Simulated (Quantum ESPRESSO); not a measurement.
# HfTeSe (P3m1) in Quantum ESPRESSO: equation of state

How stiff is HfTeSe in PBEsol, and what volume does it want? The cell is scaled to several volumes.

All numbers are computed with Quantum ESPRESSO 7.5; they aren't measurements. Logs are shortened: lines on timing, memory, paths and dates and some standing lists are left out, and cuts for length are marked.

**1. The structure**

The structure is trigonal, space group P3m1 (No. 156). The conventional cell has a = 3.884 Å, b = 3.884 Å, c = 6.770 Å, α = 90.00°, β = 90.00°, γ = 120.00°. Around Hf (site symmetry 3m) lie 3 Se at 2.67 Å and 3 Te at 2.89 Å. Te (site symmetry 3m) has 3 Hf at 2.89 Å as nearest neighbours. Se (site symmetry 3m) is surrounded by 3 Hf at 2.67 Å.

The cell comes from a database or a generator and needn't be the stable form of this composition.

**2. Single point, PBEsol, 27.71 Å³/atom**

The input, pw.in:

```
&CONTROL
  calculation = 'scf'
  prefix = 'pwscf'
  outdir = './tmp'
  pseudo_dir = './pseudo'
  tstress = .true.
  disk_io = 'nowf'
/
&SYSTEM
  ibrav = 0
  nat = 3
  ntyp = 3
  ecutwfc = 45
  ecutrho = 360
  nbnd = 19
  occupations = 'smearing'
  smearing = 'fd'
  degauss = 0.00367493
/
&ELECTRONS
  conv_thr = 6d-10
  electron_maxstep = 120
  mixing_beta = 0.5
/
ATOMIC_SPECIES
Hf   178.4900 hf_pbesol_v1.uspp.F.UPF
Te   127.6000 te_pbesol_v1.uspp.F.UPF
Se    78.9710 se_pbesol_v1.uspp.F.UPF
CELL_PARAMETERS angstrom
   3.8047250936    0.0000000000    0.0000000000
  -1.9023625468    3.2949885855    0.0000000000
   0.0000000000    0.0000000000    6.6313861870
ATOMIC_POSITIONS crystal
Hf     0.0000000000    0.0000000000    0.9817656800
Te     0.6666666667    0.3333333333    0.2507150000
Se     0.3333333333    0.6666666667    0.7675193100
K_POINTS automatic
8 8 4 0 0 0
```

Potentials or basis: GBRV 1.5 PBEsol.

The run is started by

```bash
OMP_NUM_THREADS=1 mpirun -n 2 pw.x -nk 2 -in pw.in > pw.out
```

pw.out:

```text
This program is part of the open-source Quantum ESPRESSO suite
     for quantum simulation of materials; please cite
[... 13 lines left out ...]
     --------------------
     sticks:   dense  smooth     PW     G-vecs:    dense   smooth      PW
     Sum        1285     649    199                64803    22913    3731

     Using Slab Decomposition

     bravais-lattice index     =            0
     lattice parameter (alat)  =       7.1899  a.u.
     unit-cell volume          =     561.0197 (a.u.)^3
     number of atoms/cell      =            3
     number of atomic types    =            3
     number of electrons       =        24.00
     number of Kohn-Sham states=           19
     kinetic-energy cutoff     =      45.0000  Ry
     charge density cutoff     =     360.0000  Ry
     scf convergence threshold =      6.0E-10
     mixing beta               =       0.5000
     number of iterations used =            8  plain     mixing
     Exchange-correlation= SLA  PW   PSX  PSC
                           (   1   4  10   8   0   0   0)

     celldm(1)=   7.189888  celldm(2)=   0.000000  celldm(3)=   0.000000
     celldm(4)=   0.000000  celldm(5)=   0.000000  celldm(6)=   0.000000

     crystal axes: (cart. coord. in units of alat)
               a(1) = (   1.000000   0.000000   0.000000 )
               a(2) = (  -0.500000   0.866025   0.000000 )
               a(3) = (   0.000000   0.000000   1.742934 )

     reciprocal axes: (cart. coord. in units 2 pi/alat)
               b(1) = (  1.000000  0.577350 -0.000000 )
               b(2) = (  0.000000  1.154701  0.000000 )
               b(3) = (  0.000000 -0.000000  0.573745 )

     PseudoPot. # 1 for Hf read from file:
     hf_pbesol_v1.uspp.F.UPF
     Pseudo is Ultrasoft + core correction, Zval = 12.0
     Generated by new atomic code, or converted to UPF format
     Using radial grid of  921 points,  8 beta functions with:
                l(1) =   0
                l(2) =   0
                l(3) =   0
                l(4) =   1
                l(5) =   1
                l(6) =   2
                l(7) =   2
                l(8) =   3
     Q(r) pseudized with  6 coefficients,  rinner =    1.200   1.200   1.200
                                                       1.200   1.200   1.200
                                                       1.200

     PseudoPot. # 2 for Te read from file:
     te_pbesol_v1.uspp.F.UPF
     Pseudo is Ultrasoft + core correction, Zval =  6.0
     Generated by new atomic code, or converted to UPF format
     Using radial grid of  891 points,  5 beta functions with:
                l(1) =   0
                l(2) =   0
                l(3) =   1
                l(4) =   1
                l(5) =   2
     Q(r) pseudized with  6 coefficients,  rinner =    1.800   1.800   1.800
                                                       1.800   1.800

     PseudoPot. # 3 for Se read from file:
     se_pbesol_v1.uspp.F.UPF
     Pseudo is Ultrasoft + core correction, Zval =  6.0
     Generated by new atomic code, or converted to UPF format
     Using radial grid of  877 points,  6 beta functions with:
                l(1) =   0
                l(2) =   0
                l(3) =   1
                l(4) =   1
                l(5) =   2
                l(6) =   2
     Q(r) pseudized with  8 coefficients,  rinner =    1.300   1.300   1.300
                                                       1.300   1.300

     atomic species   valence    mass     pseudopotential
     Hf               12.00   178.49000     Hf( 1.00)
     Te                6.00   127.60000     Te( 1.00)
     Se                6.00    78.97100     Se( 1.00)

      6 Sym. Ops. (no inversion) found

   Cartesian axes

     site n.     atom                  positions (alat units)
         1        Hf     tau(   1) = (   0.0000000   0.0000000   1.7111532  )
         2        Te     tau(   2) = (   0.5000000   0.2886751   0.4369798  )
         3        Se     tau(   3) = (  -0.0000000   0.5773503   1.3377358  )

     number of k points=    35  Fermi-Dirac smearing, width (Ry)=  0.0037
                       cart. coord. in units 2pi/alat
        k(    1) = (   0.0000000   0.0000000   0.0000000), wk =   0.0078125
        k(    2) = (   0.0000000   0.0000000   0.1434363), wk =   0.0156250
        k(    3) = (   0.0000000   0.0000000  -0.2868725), wk =   0.0078125
        k(    4) = (   0.0000000   0.1443376   0.0000000), wk =   0.0468750
        k(    5) = (   0.0000000   0.1443376   0.1434363), wk =   0.0468750
        k(    6) = (   0.0000000   0.1443376  -0.2868725), wk =   0.0468750
[... 27 lines left out ...]
        k(   34) = (  -0.1250000  -0.3608439   0.1434363), wk =   0.0937500
        k(   35) = (  -0.1250000  -0.5051815   0.1434363), wk =   0.0937500

     Dense  grid:    64803 G-vectors     FFT dimensions: (  45,  45,  75)

     Smooth grid:    22913 G-vectors     FFT dimensions: (  32,  32,  54)

     Check: negative core charge=   -0.000002

     Initial potential from superposition of free atoms

     starting charge      21.9997, renormalised to      24.0000

     negative rho (up, down):  1.159E-01 0.000E+00
     Starting wfcs are   21 randomized atomic wfcs

     Self-consistent Calculation

     iteration #  1     ecut=    45.00 Ry     beta= 0.50
     Davidson diagonalization with overlap
     ethr =  1.00E-02,  avg # of iterations =  3.7

     negative rho (up, down):  1.110E-01 0.000E+00

     total energy              =    -228.33818015 Ry
     estimated scf accuracy    <       1.06397113 Ry

     iteration #  2     ecut=    45.00 Ry     beta= 0.50
     Davidson diagonalization with overlap
     ethr =  4.43E-03,  avg # of iterations =  2.0

     negative rho (up, down):  1.111E-01 0.000E+00

     total energy              =    -228.46294127 Ry
     estimated scf accuracy    <       0.14572597 Ry

     iteration #  3     ecut=    45.00 Ry     beta= 0.50
     Davidson diagonalization with overlap
     ethr =  6.07E-04,  avg # of iterations =  2.0

     negative rho (up, down):  1.117E-01 0.000E+00

     total energy              =    -228.48188631 Ry
     estimated scf accuracy    <       0.12773974 Ry

     iteration #  4     ecut=    45.00 Ry     beta= 0.50
     Davidson diagonalization with overlap
     ethr =  5.32E-04,  avg # of iterations =  1.9
[... 46 lines left out ...]
     negative rho (up, down):  1.129E-01 0.000E+00

     total energy              =    -228.50591331 Ry
     estimated scf accuracy    <       0.00000005 Ry

     iteration # 10     ecut=    45.00 Ry     beta= 0.50
     Davidson diagonalization with overlap
     ethr =  1.96E-10,  avg # of iterations =  2.3

     negative rho (up, down):  1.129E-01 0.000E+00

     total energy              =    -228.50591332 Ry
     estimated scf accuracy    <          6.4E-09 Ry

     iteration # 11     ecut=    45.00 Ry     beta= 0.50
     Davidson diagonalization with overlap
     ethr =  2.65E-11,  avg # of iterations =  3.7

     negative rho (up, down):  1.129E-01 0.000E+00

     End of self-consistent calculation

          k = 0.0000 0.0000 0.0000 (  2901 PWs)   bands (ev):

   -54.8809 -23.5537 -23.5122 -23.5122  -5.9605  -3.6579   2.3820   4.7501
     4.7501   7.1988   8.0955   8.0955   8.7630   8.7630   9.0951  11.3880
    12.3752  12.3752  13.0157

          k = 0.0000 0.0000 0.1434 (  2877 PWs)   bands (ev):

   -54.8809 -23.5537 -23.5122 -23.5122  -5.9226  -3.7589   2.7850   4.7606
     4.7606   6.2356   8.0393   8.0393   8.7524   8.7524   9.4174  11.8713
    12.5488  12.5488  13.4954

          k = 0.0000 0.0000-0.2869 (  2858 PWs)   bands (ev):

   -54.8809 -23.5537 -23.5121 -23.5121  -5.8820  -3.8595   3.3781   4.7712
     4.7712   5.2905   7.9852   7.9852   8.7413   8.7413   9.5473  12.2886
    12.7383  12.7383  14.3958

          k = 0.0000 0.1443 0.0000 (  2873 PWs)   bands (ev):

   -54.8804 -23.5500 -23.5301 -23.5163  -5.8346  -3.5883   2.5951   4.4052
     4.8084   6.6370   7.2992   7.4380   8.7388   9.4370   9.5201  11.4792
    12.2809  12.6935  14.0605

          k = 0.0000 0.1443 0.1434 (  2878 PWs)   bands (ev):

   -54.8804 -23.5501 -23.5302 -23.5162  -5.8008  -3.6756   2.9673   4.3324
     4.8295   6.4237   6.7788   7.3541   8.7617   9.4303   9.8666  11.5008
    12.5701  13.0056  14.2946
[... 21 lines left out ...]
   -54.8792 -23.5745 -23.5399 -23.5260  -5.4917  -3.4620   3.3550   3.8761
     4.8852   5.0582   6.3191   6.8265   8.3033  10.1091  10.3961  11.6054
    12.2918  13.2833  14.0922

          k = 0.0000 0.4330 0.0000 (  2856 PWs)   bands (ev):

   -54.8780 -23.6176 -23.5358 -23.5307  -5.2413  -3.0308   2.7510   4.0349
     4.2026   4.8848   5.9159   6.5558   8.1055  10.3500  10.5238  11.9455
    12.8597  13.2930  13.8303

          k = 0.0000 0.4330 0.1434 (  2856 PWs)   bands (ev):

   -54.8780 -23.6176 -23.5358 -23.5307  -5.2325  -3.0520   2.7783   3.7396
     4.7499   4.8735   5.6617   6.5718   8.0852  10.3575  10.3904  12.1329
    12.7163  13.2527  14.0463

          k = 0.0000 0.4330-0.2869 (  2842 PWs)   bands (ev):

   -54.8780 -23.6176 -23.5358 -23.5307  -5.2335  -3.0389   2.6354   3.5639
     4.8281   4.9212   6.1671   6.6721   7.9260  10.4140  10.4868  11.9850
    12.3901  12.6483  12.9834

          k = 0.0000-0.5774 0.0000 (  2862 PWs)   bands (ev):

   -54.8775 -23.6353 -23.5399 -23.5268  -5.1293  -2.8278   2.2432   4.0075
     4.6471   4.8495   5.3858   6.5049   8.0229  10.5232  10.5495  11.7310
    12.8047  12.9993  14.3685

          k = 0.0000-0.5774 0.1434 (  2866 PWs)   bands (ev):

   -54.8775 -23.6353 -23.5399 -23.5268  -5.1315  -2.8147   2.2044   3.7191
     4.7614   4.8101   5.8207   6.5890   7.9579  10.5232  10.5514  11.5423
    12.6982  12.8634  13.4673

          k = 0.0000-0.5774-0.2869 (  2856 PWs)   bands (ev):

   -54.8775 -23.6353 -23.5399 -23.5269  -5.1337  -2.8015   2.1642   3.5317
     4.7736   4.8344   6.2540   6.6720   7.8238  10.5232  10.5604  11.6094
    12.3314  12.4490  13.3372

          k = 0.1250 0.2165 0.0000 (  2853 PWs)   bands (ev):

   -54.8796 -23.5598 -23.5428 -23.5250  -5.6197  -3.4433   2.9903   4.0109
     4.8119   5.4410   6.5645   7.1293   8.8195   9.5670  10.0749  11.7005
    12.0960  13.7912  15.0779

          k = 0.1250 0.2165 0.1434 (  2872 PWs)   bands (ev):

   -54.8796 -23.5599 -23.5428 -23.5251  -5.5956  -3.5016   3.2143   3.9884
     4.7872   5.4614   6.5225   6.7948   8.9265   9.4451  10.3845  11.7126
    11.8691  14.0067  14.8982

          k = 0.1250 0.2165-0.2869 (  2858 PWs)   bands (ev):

   -54.8796 -23.5598 -23.5428 -23.5251  -5.5706  -3.5600   3.5511   3.8483
     4.7786   5.5532   6.2973   6.5765   9.0097   9.4213  10.6635  11.5658
    11.7419  14.2360  14.9252

          k = 0.1250 0.3608 0.0000 (  2861 PWs)   bands (ev):

   -54.8784 -23.5985 -23.5402 -23.5329  -5.3237  -3.1513   3.2686   3.8326
     4.2398   4.7745   5.9615   6.4418   8.7264   9.9363  10.5822  11.5996
    12.9038  13.7131  14.5760

          k = 0.1250 0.3608 0.1434 (  2853 PWs)   bands (ev):
[... 43 lines left out ...]
   -54.8775 -23.6118 -23.5638 -23.5269  -5.1243  -2.8519   2.9378   3.4557
     4.3247   5.0092   5.3816   5.9296   9.1543   9.5258  10.5437  11.6669
    12.7503  13.9918  14.6555

          k = 0.2500 0.5774 0.0000 (  2852 PWs)   bands (ev):

   -54.8772 -23.6128 -23.5781 -23.5242  -5.0514  -2.6888   2.8199   3.6327
     4.0827   4.9132   5.1408   5.5391   9.3407  10.0830  10.5764  11.5684
    12.2429  12.9141  15.4922

          k = 0.2500 0.5774 0.1434 (  2865 PWs)   bands (ev):

   -54.8772 -23.6128 -23.5782 -23.5243  -5.0516  -2.6875   2.8416   3.5765
     3.9734   5.0113   5.1990   5.6176   9.2371  10.0166  10.3379  11.7709
    12.5457  13.4270  14.9258

          k = 0.2500 0.5774-0.2869 (  2866 PWs)   bands (ev):

   -54.8772 -23.6128 -23.5782 -23.5243  -5.0518  -2.6861   2.8606   3.5105
     3.9514   4.8511   5.4228   5.7334   9.1108   9.9617  10.1415  11.9703
    13.0953  13.7471  14.2218

          k = 0.0000-0.1443 0.1434 (  2878 PWs)   bands (ev):

   -54.8804 -23.5501 -23.5302 -23.5162  -5.8019  -3.6722   2.9428   4.3587
     4.8035   6.3796   6.7878   7.4533   8.7470   9.4430   9.9958  11.5990
    12.1969  12.9517  14.3415

          k = 0.0000-0.2887 0.1434 (  2856 PWs)   bands (ev):

   -54.8792 -23.5745 -23.5400 -23.5260  -5.5153  -3.4053   3.1127   4.0077
     4.8006   4.8679   6.8711   6.8845   8.2578  10.0759  10.4604  11.5203
    12.1790  13.0787  13.9267

          k = 0.0000-0.4330 0.1434 (  2856 PWs)   bands (ev):

   -54.8780 -23.6176 -23.5358 -23.5307  -5.2423  -3.0175   2.6042   3.6916
     4.5797   4.8385   6.4023   6.6569   7.9550  10.3682  10.6344  11.8078
    12.5149  12.5309  12.9730

          k =-0.1250-0.3608 0.1434 (  2853 PWs)   bands (ev):

   -54.8784 -23.5984 -23.5402 -23.5329  -5.3171  -3.1614   3.0733   3.7975
     4.5122   4.7716   6.0294   6.5807   8.5668   9.9972  10.6942  11.4523
    12.3434  13.2663  14.3864

          k =-0.1250-0.5052 0.1434 (  2853 PWs)   bands (ev):

   -54.8775 -23.6254 -23.5499 -23.5268  -5.1309  -2.8246   2.4641   3.6496
     4.6094   4.8152   5.7695   6.0571   8.5347  10.3248  10.5729  11.6862
    12.1522  13.4057  13.8506

     the Fermi energy is     7.8929 ev

!    total energy              =    -228.50591333 Ry
     estimated scf accuracy    <          5.1E-11 Ry
     smearing contrib. (-TS)   =      -0.00043984 Ry
     internal energy E=F+TS    =    -228.50547348 Ry

     The total energy is F=E-TS. E is the sum of the following terms:
     one-electron contribution =     -59.42877163 Ry
     hartree contribution      =      37.36065272 Ry
     xc contribution           =    -119.15925500 Ry
     ewald contribution        =     -87.27809958 Ry

     convergence has been achieved in  11 iterations

     Computing stress (Cartesian axis) and pressure

     negative rho (up, down):  1.129E-01 0.000E+00
          total   stress  (Ry/bohr**3)                   (kbar)     P=       25.64
   0.00012754   0.00000000   0.00000000           18.76        0.00        0.00
   0.00000000   0.00012754  -0.00000000            0.00       18.76       -0.00
   0.00000000   0.00000000   0.00026779            0.00        0.00       39.39

=------------------------------------------------------------------------------=
   JOB DONE.
=------------------------------------------------------------------------------=
```

Wall time 18 s (2 MPI ranks of AMD EPYC 9R45 (Zen 5), shared host); peak memory 0.6 GiB.

Results:

```yaml
Free_energy: -3108.9813 eV
Pressure: 2.6 GPa
Band_gap_on_the_k_mesh: none (metal or under the smearing width)
```

Caveat: this functional lacks dispersion, which binds the layers, so the pressure and a relaxed spacing across them are unreliable.

**3. Single point, PBEsol, 28.30 Å³/atom**

pw.in, as its differences from that of step 2:

```diff
@@ -29,5 +29,5 @@
 CELL_PARAMETERS angstrom
-   3.8047250936    0.0000000000    0.0000000000
-  -1.9023625468    3.2949885855    0.0000000000
-   0.0000000000    0.0000000000    6.6313861870
+   3.8315198151    0.0000000000    0.0000000000
+  -1.9157599076    3.3181934950    0.0000000000
+   0.0000000000    0.0000000000    6.6780876284
 ATOMIC_POSITIONS crystal
```

Potentials or basis: GBRV 1.5 PBEsol.

The run is started by

```bash
OMP_NUM_THREADS=1 mpirun -n 2 pw.x -nk 2 -in pw.in > pw.out
```

Run time: 18 s. Hardware: 2 MPI ranks of AMD EPYC 9R45 (Zen 5), shared host; peak memory 0.62 GiB.

Results (log left out):

```yaml
Free_energy: -3109.0010 eV
Pressure: 0.9 GPa
Band_gap_on_the_k_mesh: none (metal or under the smearing width)
```

Caveat: this functional lacks dispersion, which binds the layers, so the pressure and a relaxed spacing across them are unreliable.

**4. Single point, PBEsol, 28.89 Å³/atom**

pw.in, as its differences from that of step 3:

```diff
@@ -29,5 +29,5 @@
 CELL_PARAMETERS angstrom
-   3.8315198151    0.0000000000    0.0000000000
-  -1.9157599076    3.3181934950    0.0000000000
-   0.0000000000    0.0000000000    6.6780876284
+   3.8579449247    0.0000000000    0.0000000000
+  -1.9289724624    3.3410783112    0.0000000000
+   0.0000000000    0.0000000000    6.7241448606
 ATOMIC_POSITIONS crystal
```

The run is started by

```bash
OMP_NUM_THREADS=1 mpirun -n 2 pw.x -nk 2 -in pw.in > pw.out
```

Run time: 19 s. Hardware: 2 MPI ranks of AMD EPYC 9R45 (Zen 5), shared host; peak memory 0.62 GiB.

It converged, with:

| Item | Value |
| --- | --- |
| Free energy | -3109.0033 eV |
| Pressure | -0.6 GPa |
| Band gap on the k mesh | none (metal or under the smearing width) |

Caveat: this functional lacks dispersion, which binds the layers, so the pressure and a relaxed spacing across them are unreliable.

**5. Single point, PBEsol, 29.48 Å³/atom**

pw.in, as its differences from that of step 4:

```diff
@@ -29,5 +29,5 @@
 CELL_PARAMETERS angstrom
-   3.8579449247    0.0000000000    0.0000000000
-  -1.9289724624    3.3410783112    0.0000000000
-   0.0000000000    0.0000000000    6.7241448606
+   3.8840129109    0.0000000000    0.0000000000
+  -1.9420064555    3.3636538495    0.0000000000
+   0.0000000000    0.0000000000    6.7695796500
 ATOMIC_POSITIONS crystal
```

The run is started by

```bash
OMP_NUM_THREADS=1 mpirun -n 2 pw.x -nk 2 -in pw.in > pw.out
```

Run time: 19 s. Hardware: 2 MPI ranks of AMD EPYC 9R45 (Zen 5), shared host; peak memory 0.64 GiB.

It converged, with:

```
Free energy            : -3108.9901 eV
Pressure               : -1.9 GPa
Band gap on the k mesh : none (metal or under the smearing width)
```

Caveat: this functional lacks dispersion, which binds the layers, so the pressure and a relaxed spacing across them are unreliable.

(Part 1 of 2 ends here.)
